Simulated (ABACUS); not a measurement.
# HfTaNO3 (Pmm2) in ABACUS: notebook

The runs below take HfTaNO3 through single point, relaxation of cell and atoms, with r2SCAN.

Everything below comes from runs of ABACUS 3.10.1. Logs are shortened: lines on timing, memory, paths and dates and some standing lists are left out, and cuts for length are marked.

## Step 1: The structure

It takes space group Pmm2 (No. 25, orthorhombic). Conventional cell: a = 3.523 Å, b = 3.590 Å, c = 5.294 Å, α = 90.00°, β = 90.00°, γ = 90.00°. Around Ta (site symmetry mm2) lie 2 N at 2.00 Å and 2 O at 2.02 Å. Hf (site symmetry mm2) has 4 O at 2.03 to 2.06 Å as nearest neighbours. O (site symmetry mm2) has 2 Hf at 2.03 Å as nearest neighbours. O (site symmetry mm2) has 2 Hf at 2.06 Å as nearest neighbours. Around O (site symmetry mm2) lie 2 Ta at 2.02 Å. Around N (site symmetry mm2) lie 2 Ta at 2.00 Å.

The cell comes from a database or a generator and needn't be the stable form of this composition.

## Step 2: Single point, r2SCAN

Input file run_abacus.py:

```python
"""ABACUS run from a structure file: ASE reads it, the script writes STRU, KPT and INPUT."""
import re
import subprocess
import spglib
from ase import Atoms
from ase.io import read
from ase.units import Bohr

atoms = read("HfTaNO3.cif")
cell, frac, numbers = spglib.standardize_cell((atoms.cell[:], atoms.get_scaled_positions(), atoms.numbers), to_primitive=True, symprec=1e-4)
atoms = Atoms(numbers=numbers, cell=cell, scaled_positions=frac, pbc=True)  # the primitive cell
atoms = atoms[(-atoms.numbers).argsort(kind="stable")]  # ABACUS lists atoms element by element
pseudo = {'Ta': 'Ta_ONCV_PBE-1.2.upf', 'Hf': 'Hf_ONCV_PBE-1.2.upf', 'O': 'O_ONCV_PBE-1.2.upf', 'N': 'N_ONCV_PBE-1.2.upf'}
orbital = {}
magmoms = None
kmesh = [5, 5, 3]
params = {
    'suffix': 'HfTaNO3',
    'calculation': 'scf',
    'basis_type': 'pw',
    'pseudo_dir': './',
    'symmetry': 1,
    'dft_functional': 'MGGA_X_R2SCAN+MGGA_C_R2SCAN',
    'ecutwfc': 97,
    'pseudo_rcut': 7,
    'nspin': 1,
    'nbands': 52,
    'ks_solver': 'dav',
    'smearing_method': 'fd',
    'smearing_sigma': 0.00367493,
    'scf_thr': 1e-08,
    'scf_nmax': 100,
    'mixing_type': 'broyden',
    'mixing_beta': 0.7,
    'cal_force': 1,
    'cal_stress': 1,
    'mixing_tau': 1,
    'out_chg': 1,
    'out_pot': 2,
    'out_elf': 1,
}

symbols = atoms.get_chemical_symbols()
elements = list(dict.fromkeys(symbols))
lines = ["ATOMIC_SPECIES"] + [f"{e} {atoms.get_masses()[symbols.index(e)]:.4f} {pseudo[e]}" for e in elements]
if orbital:
    lines += ["", "NUMERICAL_ORBITAL"] + [orbital[e] for e in elements]
lines += ["", "LATTICE_CONSTANT", f"{1 / Bohr:.10f}", "", "LATTICE_VECTORS"]
lines += [" ".join(f"{x:.10f}" for x in v) for v in atoms.cell]
lines += ["", "ATOMIC_POSITIONS", "Direct"]
for e in elements:
    lines += ["", e, "0.0", str(symbols.count(e))]
    for i, p in enumerate(atoms.get_scaled_positions(wrap=False)):
        if symbols[i] == e:
            mag = "" if magmoms is None else " mag " + " ".join(str(x) for x in (magmoms[i] if isinstance(magmoms[i], list) else [magmoms[i]]))
            lines.append(" ".join(f"{x:.10f}" for x in p) + " 1 1 1" + mag)
open("STRU", "w").write("\n".join(lines) + "\n")
open("KPT", "w").write("K_POINTS\n0\nGamma\n%d %d %d 0 0 0\n" % tuple(kmesh))
open("INPUT", "w").write("INPUT_PARAMETERS\n" + "".join(f"{k:<20s}{v}\n" for k, v in params.items()))

done = subprocess.run(['mpirun', '-np', '4', 'abacus'])
if done.returncode:
    raise SystemExit(done.returncode)
log = open("OUT.HfTaNO3/running_scf.log").read()
print("final energy (eV):", re.findall(r"FINAL_ETOT_IS (\S+)", log))
```

Input file HfTaNO3.cif:

```cif
data_HfTaNO3
_cell_length_a 3.52345500
_cell_length_b 3.58958900
_cell_length_c 5.29425100
_cell_angle_alpha 90.00000000
_cell_angle_beta 90.00000000
_cell_angle_gamma 90.00000000
_space_group_name_H-M_alt 'Pmm2'
_space_group_name_Hall 'P 2 -2'
_space_group_IT_number 25
loop_
_space_group_symop_operation_xyz
'x,y,z'
'-x,-y,z'
'-x,y,z'
'x,-y,z'
loop_
_atom_site_label
_atom_site_type_symbol
_atom_site_symmetry_multiplicity
_atom_site_Wyckoff_symbol
_atom_site_fract_x
_atom_site_fract_y
_atom_site_fract_z
_atom_site_occupancy
Ta1 Ta 1 d 0.5000000000 0.5000000000 0.7606720000 1
Hf1 Hf 1 a 0.0000000000 0.0000000000 0.2380670000 1
O1 O 1 b 0.0000000000 0.5000000000 0.0592110000 1
O2 O 1 c 0.5000000000 0.0000000000 0.4383620000 1
O3 O 1 b 0.0000000000 0.5000000000 0.5746100000 1
N1 N 1 c 0.5000000000 0.0000000000 0.9290780000 1
```

Potentials or basis: SG15 ONCV 1.2 PBE, plane waves.

Run with:

```console
$ OMP_NUM_THREADS=1 python run_abacus.py > log
```

running log:

```text
ABACUS v3.10.1

               Atomic-orbital Based Ab-initio Computation at UStc

 ------------------------------------------------------------------------------------

 READING GENERAL INFORMATION
                           global_out_dir = OUT.HfTaNO3/
                           global_in_card = INPUT
                               pseudo_dir = ./
                              orbital_dir =
                                    DSIZE = 4
                                    GSIZE = 1

 READING UNITCELL INFORMATION
                                    ntype = 4
                  lattice constant (Bohr) = 1.88973
              lattice constant (Angstrom) = 1

 READING ATOM TYPE 1
                               atom label = Ta
                      L=0, number of zeta = 1
                      L=1, number of zeta = 1
                      L=2, number of zeta = 1
             number of atom for this type = 1

 READING ATOM TYPE 2
                               atom label = Hf
                      L=0, number of zeta = 1
                      L=1, number of zeta = 1
                      L=2, number of zeta = 1
             number of atom for this type = 1

 READING ATOM TYPE 3
                               atom label = O
                      L=0, number of zeta = 1
                      L=1, number of zeta = 1
                      L=2, number of zeta = 1
             number of atom for this type = 3

 READING ATOM TYPE 4
                               atom label = N
                      L=0, number of zeta = 1
                      L=1, number of zeta = 1
                      L=2, number of zeta = 1
             number of atom for this type = 1

                        TOTAL ATOM NUMBER = 6
DIRECT COORDINATES
    atom                   x                   y                   z     mag                  vx                  vy                  vz
taud_Ta1            0.5000000000        0.5000000000        0.7606720000  0.0000        0.0000000000        0.0000000000        0.0000000000
taud_Hf1            0.0000000000        0.0000000000        0.2380670000  0.0000        0.0000000000        0.0000000000        0.0000000000
taud_O1            0.0000000000        0.5000000000        0.0592110000  0.0000        0.0000000000        0.0000000000        0.0000000000
taud_O2            0.5000000000        0.0000000000        0.4383620000  0.0000        0.0000000000        0.0000000000        0.0000000000
taud_O3            0.0000000000        0.5000000000        0.5746100000  0.0000        0.0000000000        0.0000000000        0.0000000000
taud_N1            0.5000000000        0.0000000000        0.9290780000  0.0000        0.0000000000        0.0000000000        0.0000000000

                          Volume (Bohr^3) = 451.871
                             Volume (A^3) = 66.9603

 Lattice vectors: (Cartesian coordinate: in unit of a_0)
             +3.52345                  +0                  +0
                   +0            +3.58959                  +0
                   +0                  +0            +5.29425
 Reciprocal vectors: (Cartesian coordinate: in unit of 2 pi/a_0)
            +0.283812                  -0                  +0
                   -0           +0.278583                  -0
                   +0                  -0           +0.188884
 The esolver type has been set to : ksdft_pw

                PAO radial cut off (Bohr) = 7

 Read in pseudopotential file is Ta_ONCV_PBE-1.2.upf
                     pseudopotential type = NC
          exchange-correlation functional = PBE
                 nonlocal core correction = 0
                        valence electrons = 27
                                     lmax = 3
                           number of zeta = 0
                     number of projectors = 8
                           L of projector = 0
                           L of projector = 0
                           L of projector = 1
                           L of projector = 1
                           L of projector = 2
[... 48 lines left out ...]
                    number of plane waves = 8585
                         number of sticks = 389

 PARALLEL PW FOR WAVE FUNCTIONS
     PROC   COLUMNS(POT)             PW
        1             97           2147
        2             97           2147
        3             97           2145
        4             98           2146
 --------------- sum -------------------
        4            389           8585

 SETUP NONLOCAL PSEUDOPOTENTIALS IN PLANE WAVE BASIS
 Ta non-local projectors:
 projector 1 L=0
 projector 2 L=0
 projector 3 L=1
 projector 4 L=1
 projector 5 L=2
 projector 6 L=2
 projector 7 L=3
 projector 8 L=3
 Hf non-local projectors:
 projector 1 L=0
 projector 2 L=0
 projector 3 L=1
 projector 4 L=1
 projector 5 L=2
 projector 6 L=2
 projector 7 L=3
 projector 8 L=3
 O non-local projectors:
 projector 1 L=0
 projector 2 L=0
 projector 3 L=1
 projector 4 L=1
 N non-local projectors:
 projector 1 L=0
 projector 2 L=0
 projector 3 L=1
 projector 4 L=1
      TOTAL NUMBER OF NONLOCAL PROJECTORS = 96

 Init Non-Local PseudoPotential table :
 Init Non-Local-Pseudopotential done.

                                     npwx = 1830

 -------------------------------------------
 SELF-CONSISTENT
 -------------------------------------------
                                 init_chg = atomic

 PW ALGORITHM --------------- ION=   1  ELEC=   1--------------------------------

 Density error is 2.35001905811
                          Error Threshold = 0.01
----------------------------------------------------------
     Energy           Rydberg                 eV
----------------------------------------------------------
 E_KohnSham     -1056.8084539219     -14378.6166679085
 E_Harris       -1068.2088589896     -14533.7271363371
 E_Fermi        1.2495647186         17.0012001921
----------------------------------------------------------
[... 123 lines left out ...]
 Density error is 6.36418703562e-09
                          Error Threshold = 4.18260046555e-11
----------------------------------------------------------
     Energy           Rydberg                 eV
----------------------------------------------------------
 E_KohnSham     -1058.0906212312     -14396.0614491047
 E_KS(sigma->0) -1058.0906212312     -14396.0614491045
 E_Harris       -1058.0906936092     -14396.0624338576
 E_band         5.4321676175         73.9084320892
 E_one_elec     -377.6484666022      -5138.1709867530
 E_Hartree      262.5657920008       3572.3908710939
 E_xc           -103.0730732240      -1402.3811062181
 E_Ewald        -839.9348734058      -11427.9002272272
 E_entropy(-TS) -0.0000000000        -0.0000000004
 E_descf        0.0000000000         0.0000000000
 E_exx          0.0000000000         0.0000000000
 E_Fermi        1.4359891762         19.5376350631
----------------------------------------------------------

 charge density convergence is achieved
 final etot is -14396.061449 eV
 EFERMI = 19.537635063 eV
The vacuum level is 17.222462238 eV

 STATE ENERGY(eV) AND OCCUPATIONS    NSPIN == 1
 1/18 kpoint (Cartesian) = 0.0000 0.0000 0.0000 (1827 pws)
       1       -51.8523      0.0266667
       2       -45.1139      0.0266667
       3       -18.2201      0.0266667
       4       -18.0944      0.0266667
       5       -17.8446      0.0266667
       6       -13.3505      0.0266667
[... 314 lines left out ...]
      51        31.5477        0.00000
      52        32.3962        0.00000

[... levels at 12 further k points ...]

------------------------------------------------------------------------------------------
 TOTAL-FORCE (eV/Angstrom)
------------------------------------------------------------------------------------------
                       Ta1         0.0000000000         0.0000000000        -0.0850940494
                       Hf1         0.0000000000         0.0000000000         0.0749006611
                        O1         0.0000000000         0.0000000000         0.1558428796
                        O2         0.0000000000         0.0000000000        -0.2997674514
                        O3         0.0000000000         0.0000000000         0.5251049488
                        N1         0.0000000000         0.0000000000        -0.3709869887
------------------------------------------------------------------------------------------

----------------------------------------------------------------
 TOTAL-STRESS (KBAR)
----------------------------------------------------------------
      -129.3731603003         0.0000000000         0.0000000000
         0.0000000000      -121.4537786707         0.0000000000
         0.0000000000         0.0000000000      -100.9250710642
----------------------------------------------------------------
 TOTAL-PRESSURE: -117.250670 KBAR

 --------------------------------------------
 !FINAL_ETOT_IS -14396.0614491046835610 eV
 --------------------------------------------
```

Wall time 72 s (4 MPI ranks of AMD EPYC 9R45 (Zen 5), shared host); peak memory 0.52 GiB.

What came out:

- Free energy: -14396.0614 eV
- Pressure: -11.7 GPa
- Largest force: 0.525 eV/Å
- Band gap on the k mesh: 1.95 eV, indirect (least direct gap 2.02 eV)

Forces in eV/Å, atoms in the order of the input:
```
Ta   0.000  0.000 -0.085
Hf   0.000  0.000  0.075
O    0.000  0.000  0.156
O    0.000  0.000 -0.300
O    0.000  0.000  0.525
N    0.000  0.000 -0.371
```

Levels at points of the mesh, in eV from the valence-band top:
```tsv
k point	band 34	band 35	band 36	band 37	band 38	band 39	band 40	band 41	band 42	band 43
(0.00, 0.00, 0.00)	-2.85	-2.22	-1.52	-1.00	-0.12	1.95	2.94	4.31	4.78	5.35
```

Caveat: the potentials were made for another functional, which shifts forces and pressure; spin-orbit coupling is left out, which moves the levels of the heavy elements; an odd mesh through Γ misses points on the zone boundary, where band edges often lie.

## Step 3: Relaxation of cell and atoms, r2SCAN, target pressure 20 GPa, at which the enthalpy is minimised

Input file INPUT:

```
INPUT_PARAMETERS
suffix              HfTaNO3
calculation         cell-relax
basis_type          pw
pseudo_dir          ./
symmetry            1
dft_functional      MGGA_X_R2SCAN+MGGA_C_R2SCAN
ecutwfc             97
pseudo_rcut         7
nspin               1
nbands              46
ks_solver           dav
smearing_method     fd
smearing_sigma      0.00367493
scf_thr             1e-08
scf_nmax            100
mixing_type         broyden
mixing_beta         0.7
cal_force           1
cal_stress          1
mixing_tau          1
relax_nmax          60
force_thr_ev        0.02
relax_method        cg
out_stru            1
stress_thr          1
press1              200
press2              200
press3              200
kpar                4
```

Input file STRU:

```
ATOMIC_SPECIES
Ta 180.9479 Ta_ONCV_PBE-1.2.upf
Hf 178.4900 Hf_ONCV_PBE-1.2.upf
O 15.9990 O_ONCV_PBE-1.2.upf
N 14.0070 N_ONCV_PBE-1.2.upf

LATTICE_CONSTANT
1.8897261246

LATTICE_VECTORS
3.5234550000 0.0000000000 0.0000000000
0.0000000000 3.5895890000 0.0000000000
0.0000000000 0.0000000000 5.2942510000

ATOMIC_POSITIONS
Cartesian

Ta
0.0
1
1.7617275000 1.7947945000 4.0271884967 1 1 1

Hf
0.0
1
0.0000000000 0.0000000000 1.2603864528 1 1 1

O
0.0
3
0.0000000000 1.7947945000 0.3134778960 1 1 1
1.7617275000 0.0000000000 2.3207984569 1 1 1
0.0000000000 1.7947945000 3.0421295671 1 1 1

N
0.0
1
1.7617275000 0.0000000000 4.9187721306 1 1 1
```

Input file KPT:

```
K_POINTS
0
Gamma
5 5 3 0 0 0
```

Potentials or basis: SG15 ONCV 1.2 PBE, plane waves.

Run with:

```console
$ OMP_NUM_THREADS=1 mpirun -np 4 abacus > log
```

Run time: 21 min. Hardware: 4 MPI ranks of AMD EPYC 9R45 (Zen 5), shared host; peak memory 1 GiB.

It converged, with:

| Quantity | Value |
| --- | --- |
| Free energy | -14395.9011 eV |
| Relaxed volume | 9.87 Å³/atom |
| Relaxed cell | a = 3.425 Å, b = 3.452 Å, c = 5.010 Å, α = 90.00°, β = 90.00°, γ = 90.00° |
| Space group after relaxing (to 0.05 Å) | Pmm2 (No. 25) |
| Energy change on relaxing (the enthalpy is what falls) | +26.7 meV/atom |
| Ionic steps | 33 |
| Pressure after relaxing | 20.0 GPa |
| Largest force after relaxing | 0.013 eV/Å |
| Band gap on the k mesh | 2.09 eV, indirect (least direct gap 2.21 eV) |

Forces on the atoms (eV/Å):
```
Ta   0.000  0.000  0.000
Hf   0.000  0.000 -0.011
O    0.000  0.000  0.004
O    0.000  0.000 -0.008
O    0.000  0.000  0.013
N    0.000  0.000  0.002
```

Stress tensor (GPa, compression positive):
```
19.91  0.00  0.00
 0.00 20.08  0.00
 0.00  0.00 20.01
```

Step by step:
```
step  energy change (eV)  largest force (eV/Å)  pressure (GPa)  volume (Å³)
   1              0.0000                0.5256          -11.71        66.96
   2              7.0139                5.1119          171.88        47.13
   3             -0.1057                0.1592            2.71        63.50
   4              0.0217                0.4457           15.03        61.18
   5              1.9543                2.2747           73.95        53.85
   6              0.0467                0.5946          -13.08        66.57
   7             -0.0987                0.2242            0.52        63.43
   8             -0.0987                0.2257            0.53        63.43
   9             -0.0987                0.2253            0.54        63.43
  10              0.4383                0.6939           33.15        57.95
  11              0.0995                0.3445           19.02        60.03
  12              0.1151                0.3639           19.81        59.90
  13              0.1198                0.3482           19.85        59.79
  14              0.1431                0.2405           20.11        59.43
  15              0.2481                0.6266           21.27        58.72
  16              0.2261                0.3070           20.75        58.83
  17              0.2022                0.2298           20.01        58.98
  18              0.1976                0.2161           20.01        59.00
  19              0.1869                0.1861           20.01        59.06
  20              0.1847                0.1445           20.12        59.07
  21              0.1795                0.1298           20.43        59.09
  22              0.1761                0.1017           20.32        59.12
  23              0.1663                0.0610           19.99        59.19
  24              0.1661                0.0459           20.01        59.19
  25              0.1657                0.0343           20.07        59.20
  26              0.1644                0.0363           20.03        59.21
  27              0.1605                0.0232           19.91        59.24
  28              0.1625                0.0344           20.05        59.22
  29              0.1624                0.0174           20.05        59.22
  30              0.1621                0.0288           20.07        59.22
  31              0.1621                0.0336           20.06        59.22
  32              0.1604                0.0230           19.99        59.24
  33              0.1604                0.0130           20.00        59.24
```

Final structure:
```
Ta Hf O N
1.0
     3.42547    0.00000    0.00000
     0.00000    3.45174    0.00000
     0.00000    0.00000    5.00994
Ta Hf O N
1 1 3 1
Direct
  0.50000 0.50000 0.76017
  0.00000 0.00000 0.24277
  0.00000 0.50000 0.04537
  0.50000 0.00000 0.45238
  0.00000 0.50000 0.55921
  0.50000 0.00000 0.94010
```

Levels at points of the mesh, in eV from the valence-band top:
| k point | band 34 | band 35 | band 36 | band 37 | band 38 | band 39 | band 40 | band 41 | band 42 | band 43 |
| --- | --- | --- | --- | --- | --- | --- | --- | --- | --- | --- |
| (0.00, 0.00, 0.00) | -2.56 | -2.33 | -1.54 | -0.91 | -0.19 | 2.09 | 3.22 | 4.67 | 4.70 | 6.08 |

Caveat: the potentials were made for another functional, which shifts forces and pressure; spin-orbit coupling is left out, which moves the levels of the heavy elements; an odd mesh through Γ misses points on the zone boundary, where band edges often lie. r2SCAN opens gaps a little over a GGA but as a rule still falls short of measured ones.
